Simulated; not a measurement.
**C₂H₁₀InNSi: a spread of methods and bases**

How do the results and run time of C₂H₁₀InNSi respond when the settings are drawn wide?

Computed with an electronic-structure code, Gaussian basis. Level: the settings change from run to run.

1 further run of the same task is left out (for a known fault of the program). Runs told in other sessions of the task aren't counted.

### Step 1. The relaxed structure

An earlier PBE0-D4 in a triple-zeta def2 set relaxation fixed the geometry. In takes a core potential in def2 sets; no spin-orbit term is included.

15 atoms, charge 0, spin multiplicity 1.

Atoms are counted from 1 here; the program's logs count them from 0.

Bond lengths: C1–N2 1.442 Å, C1–H6 1.099 Å, C1–H7 1.093 Å, C1–H8 1.099 Å, N2–In3 2.020 Å, N2–H9 1.009 Å, In3–C4 2.151 Å, In3–Si5 2.564 Å, C4–H10 1.091 Å, C4–H11 1.091 Å, C4–H12 1.091 Å, Si5–H13 1.491 Å, Si5–H14 1.490 Å, Si5–H15 1.490 Å. Angles: N2–C1–H6 112.7°, N2–C1–H7 110.1°, N2–C1–H8 112.8°, H6–C1–H7 106.8°, H6–C1–H8 107.3°, H7–C1–H8 106.9°, C1–N2–In3 128.8°, C1–N2–H9 112.4°, In3–N2–H9 118.8°, N2–In3–C4 113.3°, N2–In3–Si5 114.8°, C4–In3–Si5 131.9°, In3–C4–H10 110.3°, In3–C4–H11 110.2°, In3–C4–H12 110.3°, H10–C4–H11 108.9°, H10–C4–H12 108.1°, H11–C4–H12 108.9° and more.

### Step 2. revPBE0/def2-TZVPP

This run has D3(BJ) dispersion, the search for lower states set to full.

in.yaml reads:

```yaml
crystal:
  periodic: [false, false, false]
  atoms:
    - {symbol: C, position_ang: [-0.882848, -1.753609, 1.521430]}
    - {symbol: N, position_ang: [0.091481, -1.455056, 0.501210]}
    - {symbol: In, position_ang: [0.403711, 0.282090, -0.481870]}
    - {symbol: C, position_ang: [1.999733, 0.171391, -1.919406]}
    - {symbol: Si, position_ang: [-1.160674, 2.196064, 0.197253]}
    - {symbol: H, position_ang: [-0.422706, -2.073384, 2.466464]}
    - {symbol: H, position_ang: [-1.477671, -0.863621, 1.744290]}
    - {symbol: H, position_ang: [-1.587819, -2.540456, 1.219271]}
    - {symbol: H, position_ang: [0.669094, -2.250909, 0.275962]}
    - {symbol: H, position_ang: [2.774840, 0.901629, -1.681636]}
    - {symbol: H, position_ang: [2.440459, -0.826169, -1.917007]}
    - {symbol: H, position_ang: [1.624039, 0.389826, -2.920312]}
    - {symbol: H, position_ang: [-2.115692, 2.514287, -0.902249]}
    - {symbol: H, position_ang: [-0.392370, 3.439374, 0.488221]}
    - {symbol: H, position_ang: [-1.963579, 1.868562, 1.408379]}
basis:
  gaussian: {orbitals: def2-TZVPP}
hamiltonian: {xc: {name: revPBE0}, dispersion: d3bj}
scf: {lower_state_search: full}
output: {forces: true}
```

Run with:

```bash
$ dft run in.yaml --threads 4 --pin off --events-out ev --progress --plain --max-ram 10444MiB
```

The program printed, shortened:

```text
Functional definition: revPBE0
  name "revPBE0"
  cite "Zhang & Yang, Phys. Rev. Lett. 80, 890 (1998) doi:10.1103/PhysRevLett.80.890"
  cite "Adamo & Barone, J. Chem. Phys. 110, 6158 (1999) doi:10.1063/1.478522"
  cite "Perdew, Burke & Ernzerhof, Phys. Rev. Lett. 77, 3865 (1996) doi:10.1103/PhysRevLett.77.3865"
[...]
1877 factors; their error is unknown
[...]
mean field -16778.26912396 eV, -616.5900175863 hartree, gradient 5.6e-5 eV, S^2 0.000000; 0 other end points of the search recorded, 0 dependent functions left out
[...]
reference -16778.26918497 eV, -616.5900198284 hartree; 32, 32 occupied and 293, 293 virtual orbitals, 1877 factors
Total energy: -16778.90615429 eV, -616.6134280192 hartree
Atom 0 at    -0.882848    -1.753609     1.521430 Å, force    -0.090817    -0.019131     0.091594 eV/Å
Atom 1 at     0.091481    -1.455056     0.501210 Å, force     0.087265    -0.081355    -0.047632 eV/Å
Atom 2 at     0.403711     0.282090    -0.481870 Å, force    -0.017409     0.048251    -0.006390 eV/Å
Atom 3 at     1.999733     0.171391    -1.919406 Å, force     0.059935    -0.003879    -0.053928 eV/Å
Atom 4 at    -1.160674     2.196064     0.197253 Å, force    -0.022052     0.020684     0.016329 eV/Å
Atom 5 at    -0.422706    -2.073384     2.466464 Å, force    -0.004578     0.000441    -0.002793 eV/Å
Atom 6 at    -1.477671    -0.863621     1.744290 Å, force     0.011507    -0.012080    -0.006761 eV/Å
Atom 7 at    -1.587819    -2.540456     1.219271 Å, force     0.002920     0.002889     0.004036 eV/Å
Atom 8 at     0.669094    -2.250909     0.275962 Å, force    -0.020063     0.024488     0.009034 eV/Å
Atom 9 at     2.774840     0.901629    -1.681636 Å, force     0.001456    -0.001049    -0.002940 eV/Å
Atom 10 at     2.440459    -0.826169    -1.917007 Å, force    -0.001048     0.002096    -0.000061 eV/Å
Atom 11 at     1.624039     0.389826    -2.920312 Å, force     0.002796    -0.000143    -0.000576 eV/Å
Atom 12 at    -2.115692     2.514287    -0.902249 Å, force    -0.007678     0.004089    -0.008375 eV/Å
Atom 13 at    -0.392370     3.439374     0.488221 Å, force     0.003206     0.012892     0.003517 eV/Å
Atom 14 at    -1.963579     1.868562     1.408379 Å, force    -0.005440     0.001808     0.004947 eV/Å
Dipole moment:     0.137272    -0.109917    -0.082867 e Å
```

It took 7 s on 4 threads of Intel Xeon Platinum 8488C, shared host; peak memory 1.3 GiB.

Largest force 0.130 eV/Å, dipole 0.93 D.

### Step 3. LC-wPBE/def2-mTZVP

Options: charge -1, multiplicity 2, atoms shaken by 0.15 Å, finite nuclei, high accuracy.

in.yaml reads:

```yaml
crystal:
  periodic: [false, false, false]
  atoms:
    - {symbol: C, position_ang: [-0.941687, -1.713837, 1.508588]}
    - {symbol: N, position_ang: [0.246445, -1.372697, 0.617220]}
    - {symbol: In, position_ang: [0.516606, 0.110816, -0.399654]}
    - {symbol: C, position_ang: [2.211435, 0.065652, -1.863223]}
    - {symbol: Si, position_ang: [-1.143660, 2.219610, -0.011072]}
    - {symbol: H, position_ang: [-0.308682, -2.032621, 2.534131]}
    - {symbol: H, position_ang: [-1.840383, -0.798035, 1.756327]}
    - {symbol: H, position_ang: [-1.647047, -2.537604, 1.173000]}
    - {symbol: H, position_ang: [0.431025, -2.360417, 0.496788]}
    - {symbol: H, position_ang: [2.826252, 0.982976, -1.752053]}
    - {symbol: H, position_ang: [2.317320, -0.847570, -1.780048]}
    - {symbol: H, position_ang: [1.679734, 0.259429, -2.619799]}
    - {symbol: H, position_ang: [-2.172071, 2.418976, -0.927058]}
    - {symbol: H, position_ang: [-0.429612, 3.207801, 0.576305]}
    - {symbol: H, position_ang: [-1.750384, 1.825129, 1.383556]}
basis:
  gaussian: {orbitals: def2-mTZVP, nuclear_model: gaussian}
total_charge: -1
magnetization: {spin_polarized: true, initial_magnetization: 1}
hamiltonian: {xc: {name: LC-wPBE}}
accuracy: high
output: {forces: true}
```

Launched as before.

The program printed, shortened:

```text
Functional definition: LC-wPBE
  name "LC-wPBE"
  cite "Vydrov & Scuseria, J. Chem. Phys. 125, 234109 (2006) doi:10.1063/1.2409292"
  cite "Heyd & Scuseria, J. Chem. Phys. 120, 7274 (2004) doi:10.1063/1.1668634"
  cite "Ernzerhof & Perdew, J. Chem. Phys. 109, 3313 (1998) doi:10.1063/1.476928"
  cite "Perdew, Burke & Ernzerhof, Phys. Rev. Lett. 77, 3865 (1996) doi:10.1103/PhysRevLett.77.3865"
  parent pbe
[...]
3161 factors; integrals over basis functions are off by at most 1.4e-8 eV
912 factors; integrals over basis functions are off by at most 6.8e-9 eV
[...]
mean field -16770.39035322 eV, -616.3004781020 hartree, gradient 2.2e-8 eV, S^2 0.759832; 4 other end points of the search recorded, 0 dependent functions left out
[...]
reference -16770.39035322 eV, -616.3004781020 hartree; 33, 32 occupied and 112, 113 virtual orbitals, 3161 factors
[...]
Atom 5 at    -0.308682    -2.032621     2.534131 Å, force    -2.707291     0.690086    -2.110333 eV/Å
Atom 6 at    -1.840383    -0.798035     1.756327 Å, force     3.362903    -2.379636    -0.650780 eV/Å
Atom 7 at    -1.647047    -2.537604     1.173000 Å, force     1.250420     0.527404     0.067056 eV/Å
Atom 8 at     0.431025    -2.360417     0.496788 Å, force     1.352774     0.358639    -1.144857 eV/Å
Atom 9 at     2.826252     0.982976    -1.752053 Å, force     0.642515    -1.585687     0.472911 eV/Å
Atom 10 at     2.317320    -0.847570    -1.780048 Å, force     3.039272    -8.888923     0.709179 eV/Å
Atom 11 at     1.679734     0.259429    -2.619799 Å, force    -4.025878     1.217053    -6.442211 eV/Å
Atom 12 at    -2.172071     2.418976    -0.927058 Å, force    -1.590098     1.078173    -1.241812 eV/Å
Atom 13 at    -0.429612     3.207801     0.576305 Å, force     1.424550     3.268100     0.468279 eV/Å
Atom 14 at    -1.750384     1.825129     1.383556 Å, force    -0.249235     0.083660    -1.069324 eV/Å
Dipole moment:    -0.054283    -0.403861     0.000741 e Å
```

Wall time 19 s (4 threads of Intel Xeon Platinum 8488C, shared host); peak memory 1 GiB.

Largest force 10.348 eV/Å, ⟨S²⟩ 0.760.

### Step 4. wB97/def2-TZVPP

This run has atoms shaken by 0.15 Å.

in.yaml reads:

```yaml
crystal:
  periodic: [false, false, false]
  atoms:
    - {symbol: C, position_ang: [-0.744567, -1.572540, 1.611259]}
    - {symbol: N, position_ang: [0.005368, -1.561654, 0.066837]}
    - {symbol: In, position_ang: [0.093089, 0.381213, -0.405316]}
    - {symbol: C, position_ang: [2.244212, 0.016691, -1.986422]}
    - {symbol: Si, position_ang: [-1.100400, 2.275083, 0.156637]}
    - {symbol: H, position_ang: [-0.516000, -1.876560, 2.372325]}
    - {symbol: H, position_ang: [-1.679682, -0.626975, 1.866962]}
    - {symbol: H, position_ang: [-1.515927, -2.572977, 1.264178]}
    - {symbol: H, position_ang: [0.555287, -2.241970, 0.386380]}
    - {symbol: H, position_ang: [2.880973, 0.959084, -1.605731]}
    - {symbol: H, position_ang: [2.501486, -0.847286, -2.074205]}
    - {symbol: H, position_ang: [1.595143, 0.413469, -3.034296]}
    - {symbol: H, position_ang: [-2.151905, 2.700271, -0.693010]}
    - {symbol: H, position_ang: [-0.418794, 3.334118, 0.406426]}
    - {symbol: H, position_ang: [-1.830738, 1.997789, 1.099990]}
basis:
  gaussian: {orbitals: def2-TZVPP}
hamiltonian: {xc: {name: wB97}}
```

Same command.

The program printed, shortened:

```text
Functional definition: wB97
  name "wB97"
  cite "Chai & Head-Gordon, J. Chem. Phys. 128, 084106 (2008) doi:10.1063/1.2834918"
  cite "Becke, J. Chem. Phys. 107, 8554 (1997) doi:10.1063/1.475007"
[...]
  # The coefficients of nought are those of the uniform gas.
[...]
      + integral(e_c_pw_opposite_spin*poly(b97_u_opposite, 1, cos1, cos2, cos3, cos4))
1781 factors; their error is unknown
622 factors; integrals over basis functions are off by at most 2.5e-5 eV
[...]
mean field -16770.34692553 eV, -616.2988821640 hartree, gradient 4.5e-5 eV, S^2 0.000000; 0 other end points of the search recorded, 0 dependent functions left out
reference -16770.34690975 eV, -616.2988815841 hartree; 32, 32 occupied and 293, 293 virtual orbitals, 1781 factors
Total energy: -16770.34690975 eV, -616.2988815841 hartree
```

It took 8.5 s on 4 threads of Intel Xeon Platinum 8488C, shared host; peak memory 0.86 GiB.

### Step 5. rPW86-PBE/def2-TZVP

Set apart from the defaults: charge +1, multiplicity 2, atoms shaken by 0.15 Å, relativity set to none, high accuracy, the search for lower states set to full.

in.yaml reads:

```yaml
crystal:
  periodic: [false, false, false]
  atoms:
    - {symbol: C, position_ang: [-0.918825, -1.892398, 1.542567]}
    - {symbol: N, position_ang: [-0.140309, -1.295240, 0.540655]}
    - {symbol: In, position_ang: [0.397576, 0.288010, -0.556447]}
    - {symbol: C, position_ang: [2.056030, 0.158933, -1.939547]}
    - {symbol: Si, position_ang: [-1.043743, 2.127080, 0.204154]}
    - {symbol: H, position_ang: [-0.266973, -1.932008, 2.253298]}
    - {symbol: H, position_ang: [-1.535020, -0.727933, 1.690333]}
    - {symbol: H, position_ang: [-1.247451, -2.721535, 1.070207]}
    - {symbol: H, position_ang: [0.819914, -2.140543, 0.276334]}
    - {symbol: H, position_ang: [2.959892, 0.730943, -1.404999]}
    - {symbol: H, position_ang: [2.353462, -0.724585, -2.142388]}
    - {symbol: H, position_ang: [1.710373, 0.426948, -3.088061]}
    - {symbol: H, position_ang: [-2.220789, 2.663217, -1.100900]}
    - {symbol: H, position_ang: [-0.366873, 3.359025, 0.633591]}
    - {symbol: H, position_ang: [-1.731399, 1.911573, 1.271550]}
basis:
  gaussian: {orbitals: def2-TZVP}
total_charge: 1
magnetization: {spin_polarized: true, initial_magnetization: 1}
hamiltonian: {xc: {name: rPW86-PBE}, pseudopotentials: {relativity: none}}
accuracy: high
scf: {lower_state_search: full}
output: {forces: true}
```

The command is unchanged.

The program printed, shortened:

```text
Functional definition: rPW86-PBE
  name "rPW86-PBE"
  cite "Murray, Lee & Langreth, J. Chem. Theory Comput. 5, 2754 (2009) doi:10.1021/ct900365q"
  cite "Perdew, Burke & Ernzerhof, Phys. Rev. Lett. 77, 3865 (1996) doi:10.1103/PhysRevLett.77.3865"
  parent pbe
[...]
4733 factors; integrals over basis functions are off by at most 2.6e-8 eV
[...]
mean field -16789.19098161 eV, -616.9913884519 hartree, gradient 4.0e-8 eV, S^2 0.756608; 9 other end points of the search recorded, 0 dependent functions left out
[...]
reference -16789.19100121 eV, -616.9913891720 hartree; 32, 31 occupied and 208, 209 virtual orbitals, 4733 factors
Total energy: -16789.19100121 eV, -616.9913891720 hartree
Atom 0 at    -0.918825    -1.892398     1.542567 Å, force    -3.590681     8.369284    -2.777758 eV/Å
Atom 1 at    -0.140309    -1.295240     0.540655 Å, force     4.953994    -5.210685    -2.138965 eV/Å
[...]
Atom 5 at    -0.266973    -1.932008     2.253298 Å, force     3.261961    -1.346953     5.438255 eV/Å
Atom 6 at    -1.535020    -0.727933     1.690333 Å, force     0.006617    -4.056963     0.579771 eV/Å
Atom 7 at    -1.247451    -2.721535     1.070207 Å, force    -2.301731    -3.206291    -0.511832 eV/Å
Atom 8 at     0.819914    -2.140543     0.276334 Å, force    -2.786720     2.679391     0.886990 eV/Å
Atom 9 at     2.959892     0.730943    -1.404999 Å, force    -1.968464    -0.655162    -1.598891 eV/Å
Atom 10 at     2.353462    -0.724585    -2.142388 Å, force     2.125119    -6.736579    -0.616547 eV/Å
Atom 11 at     1.710373     0.426948    -3.088061 Å, force     0.901332     0.524585     2.916448 eV/Å
Atom 12 at    -2.220789     2.663217    -1.100900 Å, force     1.799187    -1.017083     1.719672 eV/Å
Atom 13 at    -0.366873     3.359025     0.633591 Å, force     0.579536     0.272475    -0.292197 eV/Å
Atom 14 at    -1.731399     1.911573     1.271550 Å, force    -3.134912    -1.516565     4.432214 eV/Å
Dipole moment:     0.054538    -0.774865     0.296361 e Å
```

Run time: 88 s. Hardware: 4 threads of Intel Xeon Platinum 8488C, shared host; peak memory 2.3 GiB.

Largest force 9.521 eV/Å, ⟨S²⟩ 0.757.

### Step 6. wB97X/ANO-RCC-VTZP

in.yaml reads:

```yaml
crystal:
  periodic: [false, false, false]
  atoms:
    - {symbol: C, position_ang: [-0.882848, -1.753609, 1.521430]}
    - {symbol: N, position_ang: [0.091481, -1.455056, 0.501210]}
    - {symbol: In, position_ang: [0.403711, 0.282090, -0.481870]}
    - {symbol: C, position_ang: [1.999733, 0.171391, -1.919406]}
    - {symbol: Si, position_ang: [-1.160674, 2.196064, 0.197253]}
    - {symbol: H, position_ang: [-0.422706, -2.073384, 2.466464]}
    - {symbol: H, position_ang: [-1.477671, -0.863621, 1.744290]}
    - {symbol: H, position_ang: [-1.587819, -2.540456, 1.219271]}
    - {symbol: H, position_ang: [0.669094, -2.250909, 0.275962]}
    - {symbol: H, position_ang: [2.774840, 0.901629, -1.681636]}
    - {symbol: H, position_ang: [2.440459, -0.826169, -1.917007]}
    - {symbol: H, position_ang: [1.624039, 0.389826, -2.920312]}
    - {symbol: H, position_ang: [-2.115692, 2.514287, -0.902249]}
    - {symbol: H, position_ang: [-0.392370, 3.439374, 0.488221]}
    - {symbol: H, position_ang: [-1.963579, 1.868562, 1.408379]}
basis:
  gaussian: {orbitals: ANO-RCC-VTZP}
hamiltonian: {xc: {name: wB97X}}
```

The command is unchanged.

The program printed, shortened:

```text
Functional definition: wB97X
  name "wB97X"
  cite "Chai & Head-Gordon, J. Chem. Phys. 128, 084106 (2008) doi:10.1063/1.2834918"
  cite "Becke, J. Chem. Phys. 107, 8554 (1997) doi:10.1063/1.475007"
[...]
  # The coefficients of nought are those of the uniform gas.
[...]
      + exact_x_lr(omega)
[...]
      + integral(e_c_pw_opposite_spin*poly(b97_u_opposite, 1, cos1, cos2, cos3, cos4))
2300 factors; their error is unknown
595 factors; integrals over basis functions are off by at most 8.0e-6 eV
[...]
mean field -171657.71564006 eV, -6308.3046959935 hartree, gradient 1.2e-5 eV, S^2 0.000000; 0 other end points of the search recorded, 0 dependent functions left out
reference -171657.71557463 eV, -6308.3046935892 hartree; 46, 46 occupied and 286, 286 virtual orbitals, 2300 factors
Total energy: -171657.71557463 eV, -6308.3046935892 hartree
Relativity: scalar
```

Run time: 29 s. Hardware: 4 threads of Intel Xeon Platinum 8488C, shared host; peak memory 1.8 GiB.

### Step 7. RPBE/def2-TZVP

This run has atoms shaken by 0.15 Å, a point charge of -1.00 e beside it, high accuracy.

in.yaml reads:

```yaml
crystal:
  periodic: [false, false, false]
  atoms:
    - {symbol: C, position_ang: [-0.985644, -1.424068, 1.477465]}
    - {symbol: N, position_ang: [-0.075598, -1.703155, 0.450819]}
    - {symbol: In, position_ang: [0.481352, 0.479855, -0.558471]}
    - {symbol: C, position_ang: [1.849395, 0.152651, -2.100121]}
    - {symbol: Si, position_ang: [-1.255534, 2.138445, 0.373921]}
    - {symbol: H, position_ang: [-0.153872, -1.961456, 2.290856]}
    - {symbol: H, position_ang: [-1.602703, -0.849294, 1.478270]}
    - {symbol: H, position_ang: [-1.773908, -2.605613, 1.116524]}
    - {symbol: H, position_ang: [0.584896, -2.456832, 0.521706]}
    - {symbol: H, position_ang: [2.829809, 1.010280, -1.624839]}
    - {symbol: H, position_ang: [2.124975, -0.704530, -1.876630]}
    - {symbol: H, position_ang: [1.702432, 0.512846, -2.885565]}
    - {symbol: H, position_ang: [-2.048550, 2.407532, -0.815709]}
    - {symbol: H, position_ang: [-0.263738, 3.401547, 0.666756]}
    - {symbol: H, position_ang: [-2.094170, 1.783738, 1.351468]}
basis:
  gaussian: {orbitals: def2-TZVP, point_charges: [{charge: -1.00, position_ang: [5.387, 0.705, -0.658]}]}
hamiltonian: {xc: {name: RPBE}}
accuracy: high
output: {forces: true}
```

Launched as before.

The program printed, shortened:

```text
Functional definition: RPBE
  name "RPBE"
  cite "Hammer, Hansen & Nørskov, Phys. Rev. B 59, 7413 (1999) doi:10.1103/PhysRevB.59.7413"
  cite "Perdew, Burke & Ernzerhof, Phys. Rev. Lett. 77, 3865 (1996) doi:10.1103/PhysRevLett.77.3865"
[...]
4701 factors; integrals over basis functions are off by at most 6.0e-8 eV
[...]
mean field -16773.01819661 eV, -616.3970495654 hartree, gradient 1.2e-8 eV, S^2 0.000000; 0 other end points of the search recorded, 0 dependent functions left out
[...]
reference -16773.01820320 eV, -616.3970498076 hartree; 32, 32 occupied and 208, 208 virtual orbitals, 4701 factors
Total energy: -16773.01820320 eV, -616.3970498076 hartree
Atom 0 at    -0.985644    -1.424068     1.477465 Å, force    14.635300   -20.927957     0.959712 eV/Å
Atom 1 at    -0.075598    -1.703155     0.450819 Å, force     0.776268     5.068692    -4.540594 eV/Å
[...]
Atom 5 at    -0.153872    -1.961456     2.290856 Å, force    -3.756068     2.298960     0.252202 eV/Å
Atom 6 at    -1.602703    -0.849294     1.478270 Å, force   -12.206323    13.038837     0.423614 eV/Å
Atom 7 at    -1.773908    -2.605613     1.116524 Å, force     0.368197     2.293206     1.922661 eV/Å
Atom 8 at     0.584896    -2.456832     0.521706 Å, force     0.222676    -0.120076     0.605146 eV/Å
Atom 9 at     2.829809     1.010280    -1.624839 Å, force    -2.278335    -2.718409    -1.139092 eV/Å
Atom 10 at     2.124975    -0.704530    -1.876630 Å, force     3.046596    -8.275386     1.166073 eV/Å
Atom 11 at     1.702432     0.512846    -2.885565 Å, force    -2.548302     4.870427   -12.680151 eV/Å
Atom 12 at    -2.048550     2.407532    -0.815709 Å, force    -0.585986     0.465330    -0.634708 eV/Å
Atom 13 at    -0.263738     3.401547     0.666756 Å, force    -1.322100    -1.027082    -0.076727 eV/Å
Atom 14 at    -2.094170     1.783738     1.351468 Å, force    -2.302082    -0.851253     3.054909 eV/Å
Dipole moment:     0.955484     0.446134    -0.292668 e Å
```

Wall time 17 s (4 threads of Intel Xeon Platinum 8488C, shared host); peak memory 1.6 GiB.

Largest force 25.556 eV/Å, dipole 5.26 D.

(Continued in part 2 of 2.)
